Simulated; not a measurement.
# BiH2Me (CH₅Bi): single points with varied inputs

How do the results and run time of BiH2Me (CH₅Bi) respond when the settings are drawn wide?

Computed with an electronic-structure code, Gaussian basis. Level: the settings change from run to run.

## 1. The relaxed structure

The structure was relaxed beforehand with PBE-D4 in a triple-zeta def2 set. Bi takes a core potential in def2 sets; no spin-orbit term is included.

7 atoms, charge 0, spin multiplicity 1.

Atoms are counted from 1 here; the program's logs count them from 0.

Bond lengths: Bi1–H2 1.811 Å, Bi1–H3 1.811 Å, Bi1–C4 2.286 Å, C4–H5 1.096 Å, C4–H6 1.094 Å, C4–H7 1.096 Å. Angles: H2–Bi1–H3 89.9°, H2–Bi1–C4 92.3°, H3–Bi1–C4 92.5°, Bi1–C4–H5 108.2°, Bi1–C4–H6 109.8°, Bi1–C4–H7 108.2°, H5–C4–H6 110.4°, H5–C4–H7 109.9°, H6–C4–H7 110.4°.

## 2. r2SCAN/def2-mTZVP

Set apart from the defaults: charge -1, multiplicity 2, rVV10 dispersion, high accuracy.

Input file in.yaml:

```yaml
crystal:
  periodic: [false, false, false]
  atoms:
    - {symbol: Bi, position_ang: [0.503926, 0.879438, 1.078737]}
    - {symbol: H, position_ang: [1.984493, 0.903799, 0.036332]}
    - {symbol: H, position_ang: [-0.238085, 2.170269, 0.047835]}
    - {symbol: C, position_ang: [-0.451147, -0.792150, -0.154443]}
    - {symbol: H, position_ang: [0.072689, -1.727299, 0.074464]}
    - {symbol: H, position_ang: [-0.367359, -0.559885, -1.220012]}
    - {symbol: H, position_ang: [-1.504526, -0.874172, 0.137088]}
basis:
  gaussian: {orbitals: def2-mTZVP}
total_charge: -1
magnetization: {spin_polarized: true, initial_magnetization: 1}
hamiltonian: {xc: {name: r2SCAN}, dispersion: rvv10}
accuracy: high
scf: {omitted_lower_state_checks: [starts]}
```

On the command line:

```sh
$ dft run in.yaml --threads 4 --pin off --events-out ev --progress --plain --max-ram 3916MiB
```

Output:

```text
Functional definition: r2SCAN+rVV10
  name "r2SCAN+rVV10"
  cite "Furness, Kaplan, Ning, Perdew & Sun, J. Phys. Chem. Lett. 11, 8208 (2020) doi:10.1021/acs.jpclett.0c02405"
  cite "Furness, Kaplan, Ning, Perdew & Sun, J. Phys. Chem. Lett. 11, 9248 (2020) doi:10.1021/acs.jpclett.0c03077"
  cite "Vydrov & Van Voorhis, J. Chem. Phys. 133, 244103 (2010) doi:10.1063/1.3521275"
  cite "Sabatini, Gorni & de Gironcoli, Phys. Rev. B 87, 041108(R) (2013) doi:10.1103/PhysRevB.87.041108"
  cite "Ning et al., Phys. Rev. B 106, 075422 (2022) doi:10.1103/PhysRevB.106.075422"
  parent "r2scan"
  parameter k0 = 0.174
  parameter k1 = 0.065
  parameter a1 = 4.9479
  exchange = r2scan_x(k0 = k0, k1 = k1, a1 = a1)
  correlation = r2scan_c + rvv10(11.95, 0.0093)
these checks for a lower state are left out or cut short: starts
1525 factors; integrals over basis functions are off by at most 3.8e-9 eV
mean field evaluation 1: about -6954.5631 eV, gradient 2.6e1 eV
mean field evaluation 2: about -6947.2020 eV, gradient 4.1e1 eV
mean field evaluation 4: about -6957.8478 eV, gradient 2.3e0 eV
mean field evaluation 8: about -6957.8725 eV, gradient 1.2e-1 eV
mean field evaluation 16: about -6957.8725 eV, gradient 6.0e-4 eV
mean field evaluation 32: about -6957.8725 eV, gradient 8.9e-7 eV
mean field -6957.87248130 eV, -255.6970974722 hartree, gradient 3.9e-8 eV, S^2 0.753892; 0 other end points of the search recorded, 0 dependent functions left out
reference -6957.87248597 eV, -255.6970976440 hartree; 18, 17 occupied and 52, 53 virtual orbitals, 1525 factors
Total energy: -6957.87248597 eV, -255.6970976440 hartree
Checks for a lower state left out: starts
```

It took 34 s on 4 threads of Intel Xeon at 2.50GHz, shared host.

⟨S²⟩ 0.754.

## 3. SVWN5/def2-TZVP

in.yaml, as its differences from that of step 2:

```diff
@@ -11,7 +11,5 @@
 basis:
-  gaussian: {orbitals: def2-mTZVP}
-total_charge: -1
-magnetization: {spin_polarized: true, initial_magnetization: 1}
-hamiltonian: {xc: {name: r2SCAN}, dispersion: rvv10}
-accuracy: high
+  gaussian: {orbitals: def2-TZVP}
+hamiltonian: {xc: {name: SVWN5}}
 scf: {omitted_lower_state_checks: [starts]}
+output: {forces: true}
```

Same command.

Output, cut to the lines that bear on the results:

```text
Functional definition: SVWN5
  name "SVWN5"
  cite "Dirac, Proc. Camb. Phil. Soc. 26, 376 (1930) doi:10.1017/S0305004100016108"
  cite "Slater, Phys. Rev. 81, 385 (1951) doi:10.1103/PhysRev.81.385"
  cite "Vosko, Wilk & Nusair, Can. J. Phys. 58, 1200 (1980) doi:10.1139/p80-159"
[...]
760 factors; their error is unknown
[...]
mean field -6940.38119887 eV, -255.0543046991 hartree, gradient 2.7e-5 eV, S^2 0.000000; 0 other end points of the search recorded, 0 dependent functions left out
[...]
reference -6940.38123714 eV, -255.0543061055 hartree; 17, 17 occupied and 94, 94 virtual orbitals, 760 factors
Total energy: -6940.38123714 eV, -255.0543061055 hartree
Atom 0 at     0.503926     0.879438     1.078737 Å, force    -0.117230    -0.205269    -0.354761 eV/Å
Atom 1 at     1.984493     0.903799     0.036332 Å, force    -0.130287     0.001185     0.068907 eV/Å
Atom 2 at    -0.238085     2.170269     0.047835 Å, force     0.066526    -0.112634     0.069991 eV/Å
Atom 3 at    -0.451147    -0.792150    -0.154443 Å, force     0.166336     0.290642     0.206290 eV/Å
Atom 4 at     0.072689    -1.727299     0.074464 Å, force     0.041755    -0.028667     0.030691 eV/Å
Atom 5 at    -0.367359    -0.559885    -1.220012 Å, force     0.017683     0.034057    -0.053249 eV/Å
Atom 6 at    -1.504526    -0.874172     0.137088 Å, force    -0.044782     0.020686     0.032130 eV/Å
Dipole moment:    -0.065151    -0.115707     0.117585 e Å
Checks for a lower state left out: starts
```

Run time: 2.3 s. Hardware: 4 threads of Intel Xeon at 2.50GHz, shared host.

Largest force 0.426 eV/Å, dipole 0.85 D.

## 4. CCSD/def2-SVPD

Set apart from the defaults: multiplicity 3, coordinates scaled by 0.96, the search for lower states set to off.

Input file in.yaml:

```yaml
crystal:
  periodic: [false, false, false]
  atoms:
    - {symbol: Bi, position_ang: [0.483769, 0.844261, 1.035587]}
    - {symbol: H, position_ang: [1.905113, 0.867647, 0.034879]}
    - {symbol: H, position_ang: [-0.228562, 2.083458, 0.045921]}
    - {symbol: C, position_ang: [-0.433101, -0.760464, -0.148265]}
    - {symbol: H, position_ang: [0.069781, -1.658207, 0.071485]}
    - {symbol: H, position_ang: [-0.352665, -0.537490, -1.171212]}
    - {symbol: H, position_ang: [-1.444345, -0.839205, 0.131605]}
basis:
  gaussian: {orbitals: def2-SVPD}
magnetization: {spin_polarized: true, initial_magnetization: 2}
hamiltonian: {xc: {name: HF}}
correlation: {method: ccsd}
scf: {lower_state_search: off}
```

Same command.

Output, cut to the lines that bear on the results:

```text
Functional definition: HF
  name "HF"
  cite "Fock, Z. Phys. 61, 126 (1930) doi:10.1007/BF01340294"
  parent pbe
[...]
1004 factors; integrals over basis functions are off by at most 1.3e-3 eV
[...]
mean field -6913.85322910 eV, -254.0794197913 hartree, gradient 1.4e-6 eV, S^2 2.033607; 0 other end points of the search recorded, 0 dependent functions left out
5 core orbitals not correlated: weight in the atoms' cores, before any rotation towards them, 1.000 or more for the frozen orbitals, at most 0.000 for the correlated occupied ones
reference -6913.85322910 eV, -254.0794197913 hartree; 13, 11 occupied and 74, 76 virtual orbitals, 1004 factors
second order -7.58981450 eV of doubles, -0.00000000 eV of singles
cycle   1  -8.29708074 eV  change   -7.1e-1 eV  update   8.4e-2
[...]
cycle  15  -8.70749232 eV  change   -4.3e-6 eV  update   2.5e-5
Total energy: -6922.56072141 eV, -254.3994142318 hartree
Checks for a lower state left out: stability, starts, cluster_reference, orbital_swaps, neighbouring_geometries, increment
```

It took 26 s on 4 threads of Intel Xeon at 2.50GHz, shared host; peak memory 0.74 GiB.

⟨S²⟩ 2.034, T1 0.033.

## 5. CCSD(T)/def2-TZVP

This run has atoms shaken by 0.08 Å.

Input file in.yaml:

```yaml
crystal:
  periodic: [false, false, false]
  atoms:
    - {symbol: Bi, position_ang: [0.533419, 0.981387, 0.895587]}
    - {symbol: H, position_ang: [1.959698, 0.939823, 0.091900]}
    - {symbol: H, position_ang: [-0.128694, 2.085847, 0.103712]}
    - {symbol: C, position_ang: [-0.568681, -0.723419, -0.082717]}
    - {symbol: H, position_ang: [-0.015364, -1.787147, 0.121382]}
    - {symbol: H, position_ang: [-0.332967, -0.418644, -1.190798]}
    - {symbol: H, position_ang: [-1.553844, -0.878508, 0.067987]}
basis:
  gaussian: {orbitals: def2-TZVP}
hamiltonian: {xc: {name: HF}}
correlation: {method: ccsd_t}
```

The command is unchanged.

Output, cut to the lines that bear on the results:

```text
Functional definition: HF
  name "HF"
  cite "Fock, Z. Phys. 61, 126 (1930) doi:10.1007/BF01340294"
  parent pbe
[...]
919 factors; integrals over basis functions are off by at most 1.1e-3 eV
[...]
mean field -6918.65717931 eV, -254.2559617054 hartree, gradient 3.2e-6 eV, S^2 0.000000; 0 other end points of the search recorded, 0 dependent functions left out
5 core orbitals not correlated: weight in the atoms' cores, before any rotation towards them, 1.000 or more for the frozen orbitals, at most 0.000 for the correlated occupied ones
reference -6918.65717931 eV, -254.2559617054 hartree; 12, 12 occupied and 94, 94 virtual orbitals, 919 factors
second order -16.93001975 eV of doubles, -0.00000000 eV of singles
cycle   1  -16.33527819 eV  change    5.9e-1 eV  update   9.5e-2
[...]
cycle   9  -16.87928497 eV  change   -7.0e-6 eV  update   1.6e-5
perturbative correction -0.47468162 eV, -0.0174442278 hartree
Total energy: -6936.01114590 eV, -254.8937082145 hartree
```

It took 14 s on 4 threads of Intel Xeon at 2.50GHz, shared host.

T1 0.012.

## 6. The runs in one table

| level | charge | multiplicity | geometry | functions | energy (eV) | time |
| --- | --- | --- | --- | --- | --- | --- |
| r2SCAN/def2-mTZVP | -1 | 2 | relaxed | 70 | -6957.872 | 34 s |
| SVWN5/def2-TZVP | 0 | 1 | relaxed | 111 | -6940.381 | 2.3 s |
| CCSD/def2-SVPD | 0 | 3 | scaled | 92 | -6922.561 | 26 s |
| CCSD(T)/def2-TZVP | 0 | 1 | shaken | 111 | -6936.011 | 14 s |

## 7. What came out

| quantity | value |
| --- | --- |
| runs | 4 |
| quickest | SVWN5/def2-TZVP, 2.3 s |
| slowest | r2SCAN/def2-mTZVP, 34 s |

**Reading.** The runs differ in state or geometry as well as level, so their energies can't be set against each other. r2SCAN/def2-mTZVP took 15 times as long as SVWN5/def2-TZVP. The jobs differ in tasks and options as well as level. At the PBE-D4/def2-TZVP geometry and in the same state, runs without warnings or point charges leave forces up to 0.43 eV/Å (SVWN5/def2-TZVP).
